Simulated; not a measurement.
# AgNO3 and its elements: formation energy from the elements in Python

Is AgNO3 stable against its elements? Wanted for AgNO3 and its elements: a formation energy from the elements.

Computed with an electronic-structure code, driven from Python. Level of theory: DFT PBEsol, plane waves, PAW.

## Step 1: Starting point

AgNO3 R3m: Symmetry: R3m, No. 160, trigonal system. The conventional cell has a = 5.196 Å, b = 5.196 Å, c = 8.490 Å, α = 90.00°, β = 90.00°, γ = 120.00°. Ag (site symmetry 3m) is surrounded by 9 O at 2.73 to 2.74 Å and 3 N at 3.10 Å. Around N (site symmetry 3m) lie 3 O at 1.20 Å. O (site symmetry m) is surrounded by 1 N at 1.20 Å.

Ag Fm-3m: Symmetry: Fm-3m, No. 225, cubic system. Conventional cell: a = 4.085 Å, b = 4.085 Å, c = 4.085 Å, α = 90.00°, β = 90.00°, γ = 90.00°. Ag (site symmetry m-3m) is surrounded by 12 Ag at 2.89 Å.

N in a box: Symmetry: Pmmm, No. 47, orthorhombic system. Conventional cell: a = 9.000 Å, b = 9.500 Å, c = 10.000 Å, α = 90.00°, β = 90.00°, γ = 90.00°. N (site symmetry mm2) has 1 N at 1.11 Å as nearest neighbours.

O in a box: The structure is orthorhombic, space group Pmmm (No. 47). Conventional cell: a = 9.000 Å, b = 9.500 Å, c = 10.000 Å, α = 90.00°, β = 90.00°, γ = 90.00°. O (site symmetry mm2) is surrounded by 1 O at 1.23 Å.

agno3_agno3.extxyz, read by the script:

```xyz
5
Lattice="2.598 1.499956 2.83 -2.598 1.499956 2.83 0.0 -2.999912 2.83" Properties=species:S:1:pos:R:3 pbc="T T T"
Ag    0.00000000    0.00000000    0.00000000
N    -0.00000000    0.00000000    3.62438100
O     1.03971960   -0.60028239    3.59891100
O    -0.00000000    1.20056478    3.59891100
O    -1.03971960   -0.60028239    3.59891100
```

The script reads agno3_ag.vasp:

```text
Ag
1.0
   0.00000000    2.04275000    2.04275000
   2.04275000    0.00000000    2.04275000
   2.04275000    2.04275000    0.00000000
Ag
1
Direct
   0.00000000    0.00000000    0.00000000
```

The script reads agno3_n2.xyz:

```xyz
2
Lattice="9.0 0.0 0.0 0.0 9.5 0.0 0.0 0.0 10.0" Properties=species:S:1:pos:R:3 pbc="T T T"
N     4.50000000    4.75000000    4.44500000
N     4.50000000    4.75000000    5.55500000
```

agno3_o2.cif, read by the script:

```cif
data_O
_cell_length_a 9.000000
_cell_length_b 9.500000
_cell_length_c 10.000000
_cell_angle_alpha 90.00000
_cell_angle_beta 90.00000
_cell_angle_gamma 90.00000
_symmetry_space_group_name_H-M 'P 1'
_symmetry_Int_Tables_number 1
loop_
_symmetry_equiv_pos_as_xyz
'x, y, z'
loop_
_atom_site_label
_atom_site_type_symbol
_atom_site_fract_x
_atom_site_fract_y
_atom_site_fract_z
O1 O    0.500000    0.500000    0.438500
O2 O    0.500000    0.500000    0.561500
```

## Step 2: Script

formation.py

```python
"""Formation energy of AgNO3 from the elements, after relaxing atoms and volume at fixed cell shape."""

from collections import Counter

import dft as az
from ase.io import read
import numpy as np

config = {
    "xc": "pbesol",
    "k_spacing": 0.14,
    "occupations": "fermi_dirac",
    "sigma": 0.02,
}

POLARISED = {"O2"}

GASES = {"N2", "O2"}


def ground_state(name, crystal):
    calc = (
        crystal.calculation()
        .functional(config["xc"])
        .basis(18 * az.Ha)
        .kpoints(spacing=config["k_spacing"])
        .occupations(config["occupations"], width=config["sigma"])
        .stress()
    )
    if name in POLARISED:
        calc = calc.spin("collinear")
    if name in GASES:
        return calc.kpoints(1, 1, 1).relax(force_tolerance=0.03).run()
    calc = calc.relax(force_tolerance=0.03, fix_cell=["shape"])
    return calc.run()


def counts(outcome):
    return Counter(site.symbol for site in outcome.lattice.sites)

def formation_energy(outcome, mu):
    n = counts(outcome)
    return (outcome.report["energy_sigma0_ev"] - sum(k * mu[element] for element, k in n.items())) / sum(n.values())


def volume_per_atom(outcome):
    return abs(np.linalg.det(outcome.lattice.cell_ang)) / len(outcome.lattice.sites)

phases = {}
agno3 = az.Crystal.from_extxyz("agno3_agno3.extxyz")
phases["AgNO3"] = agno3
atoms = read("agno3_ag.vasp", format="vasp")
ag = az.Crystal.from_ase(atoms)
phases["Ag"] = ag
n2 = az.Crystal.from_extxyz("agno3_n2.xyz")
phases["N2"] = n2
atoms = read("agno3_o2.cif")
o2 = az.Crystal.from_ase(atoms).moments(O=1.0)
phases["O2"] = o2

done = {name: ground_state(name, crystal) for name, crystal in phases.items()}

# energy of one atom in its reference phase
references = {"Ag": "Ag", "N": "N2", "O": "O2"}
mu = {element: done[name].report["energy_sigma0_ev"] / len(done[name].lattice.sites) for element, name in references.items()}

target = done["AgNO3"]
heat = formation_energy(target, mu)
n = counts(target)
print("cell content:", dict(n), " volume", round(volume_per_atom(target), 3), "A^3/atom")
print("formation energy", round(heat, 4), "eV/atom,", round(heat * sum(n.values()), 4), "eV per cell")
print("bound against the elements" if heat < 0 else "unbound against the elements")
# no correction for the overbinding of the gas molecule is applied
```

## Step 3: What the engine is handed

The package turns the script's settings into the engine's input (first run):

```yaml
crystal:
  lattice:
    - [2.598, 1.499956, 2.83]
    - [-2.598, 1.499956, 2.83]
    - [0.0, -2.999912, 2.83]
  atoms:
    - { symbol: Ag, position: [0.0, 0.0, 0.0] }
    - { symbol: "N", position: [0.4269, 0.4269, 0.4269] }
    - { symbol: O, position: [0.5573000001333372, 0.15710000013333725, 0.5572999997333256] }
    - { symbol: O, position: [0.5572999997333256, 0.5572999997333256, 0.15710000053334897] }
    - { symbol: O, position: [0.15710000013333725, 0.5573000001333372, 0.5572999997333256] }
basis:
  ecutwfc: 489.804952427784
kpoints:
  mp_grid:
    kspacing: 0.14
hamiltonian:
  xc: pbesol
scf:
  occupations:
    method: fermi_dirac
    width: 0.02
relax:
  f_tol: 0.03
  cell:
    fix: [shape]
output:
  stress: true
```

## Step 4: Running it

The run is started by

```
python formation.py
```

Output:

```text
DeckWarning: output.stress: scf.convergence.dr2_threshold = 1e-7 eV (the SCF's general default) is looser than the 2e-10 eV advised for a printed stress (1e-10 eV for each atom of the cell: 2). What an SCF threshold leaves in a stress goes as its square root, [...]
cell content: {<Element.AG: 'Ag'>: 1, <Element.N: 'N'>: 1, <Element.O: 'O'>: 3}  volume 12.138 A^3/atom
formation energy -0.2853 eV/atom, -1.4264 eV per cell
bound against the elements
```

(Warnings from the package without file and line, shortened.)

Wall time 5.6 min (1 thread of Arm Neoverse V1, shared host); peak memory 1 GiB.

## Step 5: The runs side by side

The 4 runs, in the order started:

| run | system | space group at the end | k spacing | k mesh | spin polarised | energy (eV/atom) | from the elements (meV/atom) | pressure (GPa) | moment (μB/cell) | SCF cycles in all | CPU time (s) |
| --- | --- | --- | --- | --- | --- | --- | --- | --- | --- | --- | --- |
| 1 | AgNO3 (5 atoms) | R3m | 0.14 | not set | not set | -1915.4052 | -285.3 | -0.03 | 0.00 | 52 | 270 |
| 2 | Ag (1 atom) | Fm-3m | 0.14 | not set | not set | -7522.2512 | 0.0 | -0.01 | 0.00 | 24 | 18 |
| 3 | N (2 atoms) | Pmmm | not set | [1, 1, 1] | not set | -378.4769 | 0.0 | 0.00 | 0.00 | 12 | 7.2 |
| 4 | O (2 atoms) | Pmmm | not set | [1, 1, 1] | yes | -558.2905 | 0.0 | 0.00 | 2.00 | 29 | 42 |

Energies are extrapolated to zero smearing width, as in the script. Totals carry meaning only in balanced differences at one level of theory.

## Step 6: Path of the relaxation of run 2

Step by step:

| step | E - E(step 1) (eV/cell) | largest force component (eV/Å) | pressure (GPa) | volume (Å³) |
| --- | --- | --- | --- | --- |
| 1 | 0.0000 | 0.0000 | -2.57 | 17.05 |
| 2 | -0.0007 | 0.0000 | 2.52 | 16.33 |
| 3 | -0.0032 | 0.0000 | -0.12 | 16.68 |
| 4 | -0.0032 | 0.0000 | 0.00 | 16.66 |
| 5 | -0.0032 | 0.0000 | -0.01 | 16.66 |

Step 1 is the start. Step 5 repeats the geometry before it on a plane-wave basis chosen anew for that cell, so its energy need not be comparable with the rows above.

Lengths and angles in the start's conventional setting:

|  | before | after | change |
| --- | --- | --- | --- |
| a (Å) | 4.085 | 4.055 | -0.8 % |
| b (Å) | 4.085 | 4.055 | -0.8 % |
| c (Å) | 4.085 | 4.055 | -0.8 % |
| volume (Å³/atom) | 17.05 | 16.66 | -2.3 % |
| shortest distance (Å) | 2.889 | 2.867 | -0.8 % |
| space group (0.01 Å) | Fm-3m | Fm-3m | same |

Forces and stress were held to the start's 48 operations: a distortion of lower symmetry was not tested.

## Step 7: How the relaxation of run 3 went

Step by step:

| step | E - E(step 1) (eV/cell) | largest force component (eV/Å) |
| --- | --- | --- |
| 1 | 0.0000 | 1.3848 |
| 2 | -0.0070 | 0.1130 |
| 3 | -0.0071 | 0.0082 |

Step 1 is the start.

## Step 8: Summary of results

```
                                 quantity          value
                            runs compared              4
energy of AgNO3 (run 1) from the elements  -285 meV/atom
```

In words: AgNO3 lies 285 meV/atom below its elements, which says nothing yet of competing compounds. In run 2, over 3 moves the cell shrank by 2.3 % in volume, and the space group stayed Fm-3m. Run 3: After 2 moves the largest shift is 0.005 Å. The start was already close to the minimum. Atoms and volume are relaxed with the cell's shape held, which in cells of lower than cubic symmetry can hide stresses and shift volumes. The compound is the structure given, not necessarily its lowest; energies are at zero temperature, with no correction for gases. Magnetic phases start from parallel moments and may not end in their lowest magnetic state. A semilocal functional's error on such energies is often 0.05 to 0.1 eV an atom, and 0.1 to 0.3 eV against gases such as O2 or F2.
